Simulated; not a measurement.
**RhCl3: one candidate structure**

Aim: relax RhCl3 from this start, structure reported for this formula (C2/m, No. 12), and see where it ends.

Program: an electronic-structure code. Level of theory: DFT PBE, scalar-relativistic, plane waves, PAW. These are calculated values, not measurements.

## 1. The system as given

The structure is monoclinic, space group C2/m (No. 12). Conventional cell: a = 5.950 Å, b = 10.300 Å, c = 6.030 Å, α = 90.00°, β = 109.20°, γ = 90.00°. Rh (site symmetry 2) is surrounded by 6 Cl at 2.29 to 2.31 Å. Cl (site symmetry m) is surrounded by 2 Rh at 2.31 Å. Cl (site symmetry 1) is surrounded by 2 Rh at 2.29 to 2.30 Å.

Coordinates:

```cif
data_structure
_symmetry_space_group_name_H-M 'P 1'
_symmetry_Int_Tables_number 1
_cell_length_a 5.9475
_cell_length_b 5.9475
_cell_length_c 6.0300
_cell_angle_alpha 99.468
_cell_angle_beta 99.468
_cell_angle_gamma 119.973
_cell_volume 174.50
loop_
_atom_site_label
_atom_site_type_symbol
_atom_site_fract_x
_atom_site_fract_y
_atom_site_fract_z
_atom_site_occupancy
Rh1 Rh 0.83300 0.16700 0.00000 1
Rh2 Rh 0.16700 0.83300 0.00000 1
Cl1 Cl 0.22600 0.22600 0.21900 1
Cl2 Cl 0.77400 0.77400 0.78100 1
Cl3 Cl 0.07500 0.42500 0.78100 1
Cl4 Cl 0.57500 0.92500 0.21900 1
Cl5 Cl 0.92500 0.57500 0.21900 1
Cl6 Cl 0.42500 0.07500 0.78100 1
```

## 2. Quick check of gap, pressure and forces

File input.yaml:

```yaml
crystal:
  lattice:
    - [2.975, -5.15, 0.0]
    - [2.975, 5.15, 0.0]
    - [-1.98307, 0.0, 5.69459]
  atoms:
    - { symbol: Rh, position: [0.833, 0.167, 0.0], spin: 1.0 }
    - { symbol: Rh, position: [0.167, 0.833, 0.0], spin: 1.0 }
    - { symbol: Cl, position: [0.226, 0.226, 0.219] }
    - { symbol: Cl, position: [0.774, 0.774, 0.781] }
    - { symbol: Cl, position: [0.075, 0.425, 0.781] }
    - { symbol: Cl, position: [0.575, 0.925, 0.219] }
    - { symbol: Cl, position: [0.925, 0.575, 0.219] }
    - { symbol: Cl, position: [0.425, 0.075, 0.781] }
basis:
  ecutwfc: 420
kpoints:
  mp_grid: { grid: [4, 4, 4] }
hamiltonian:
  xc: pbe
scf:
  occupations: { method: gaussian, width: 0.1 }
  lower_state_search: "off"
output:
  forces: true
  stress: true
  eigenvalues: true
  populations: true
magnetization:
  spin_polarized: true
```

The run is started by

```bash
$ dft run input.yaml --threads 4 --pin off --max-ram 10240MiB --backend cpu --events-out ev --progress --plain --runs-dir out
```

Log, shortened:

```text
Warning: RAYON_NUM_THREADS=4 ignored (pool sized by the plan → 4); use --threads N
[...]
Pseudopotentials: kind: paw
Pseudopotential: Rh, paw, valence charge 17, recommended cutoff 420 eV (normal), Rh.paw
Pseudopotential: Cl, paw, valence charge 7, recommended cutoff 420 eV (normal), Cl.paw
Functional definition: PBE
[...]
Crystal: 8 atoms, lattice volume = 174.496 Å³
Basis set: ecut = 420 eV, 3375 PW (Γ), exchange–correlation on 80×80×90 points (8 copies of the dense FFT grid, shifted against one another)
Bands: 47, of which v1, the nominal top of the filled ones, is band 38 counted from 1 (37 counted from 0)
Symmetry: 4 space group operations
Space group: C2/m (ITA 12), of the structure as read, at distance tolerance 5.6e-5 Å
Magnetic group: BNS 12.58 (UNI 65), of the structure as read, at distance tolerance 5.6e-5 Å
k-points: 24 of 64
[...]
WARN: the starting moments were not kept: the SCF closed with an absolute magnetisation of 4.8e-6 μB, where they sum to 2 μB in size (2 sites). That is at most 0.1 of that sum. Measured as dr2_m measures the in/out step, that magnetisation stands 1.1e-12 eV from none, at or under the [...]
  atom   3  Cl     0.29239075    -0.00000000     0.70858884
  atom   4  Cl    -0.29239075     0.00000000    -0.70858884
  atom   5  Cl     0.30799419    -0.30950079    -0.81554079
  atom   6  Cl    -0.30799419    -0.30950079     0.81554079
  atom   7  Cl    -0.30799419     0.30950079     0.81554079
  atom   8  Cl     0.30799419     0.30950079    -0.81554079
[...]
--- Stress (GPa, compression-positive) ---
        6.883178       0.000000      -0.645250
        0.000000       6.053246      -0.000000
       -0.645250      -0.000000       6.793836
  P = ⅓ Tr σ = 6.5768 GPa (65.768 kbar)
--- Band table (eV; the first three rows and the last of 48) ---
[...]
--- Löwdin populations: 8 sites ---
  site symbol       q [e]    m [muB]
     0     Rh     16.3591    -0.0000
     1     Rh     16.3591    -0.0000
     2     Cl      7.1539     0.0000
     3     Cl      7.1539     0.0000
     4     Cl      7.1451     0.0000
     5     Cl      7.1451     0.0000
     6     Cl      7.1451     0.0000
     7     Cl      7.1451     0.0000
  spilling = 0.005180 (of n_electrons = 76.000000)
```

Run time: 5.5 s. Hardware: 4 threads of Intel Xeon 6975P-C (Granite Rapids), shared host; peak memory 0.73 GiB.

By site:

```
atom  Löwdin electrons
 Rh1             16.36
 Rh2             16.36
 Cl3              7.15
 Cl4              7.15
 Cl5              7.15
 Cl6              7.15
 Cl7              7.15
 Cl8              7.15
```

The Löwdin counts miss 0.39 of the 76 electrons, which the atomic orbitals do not span, so they are no charges.

From the probe: pressure 6.6 GPa, largest force 0.93 eV/Å, gap on this mesh 1.59 eV. With stress or forces this large, a rough relaxation on a coarse mesh goes ahead of the careful one.

(Continued in part 2 of 3.)
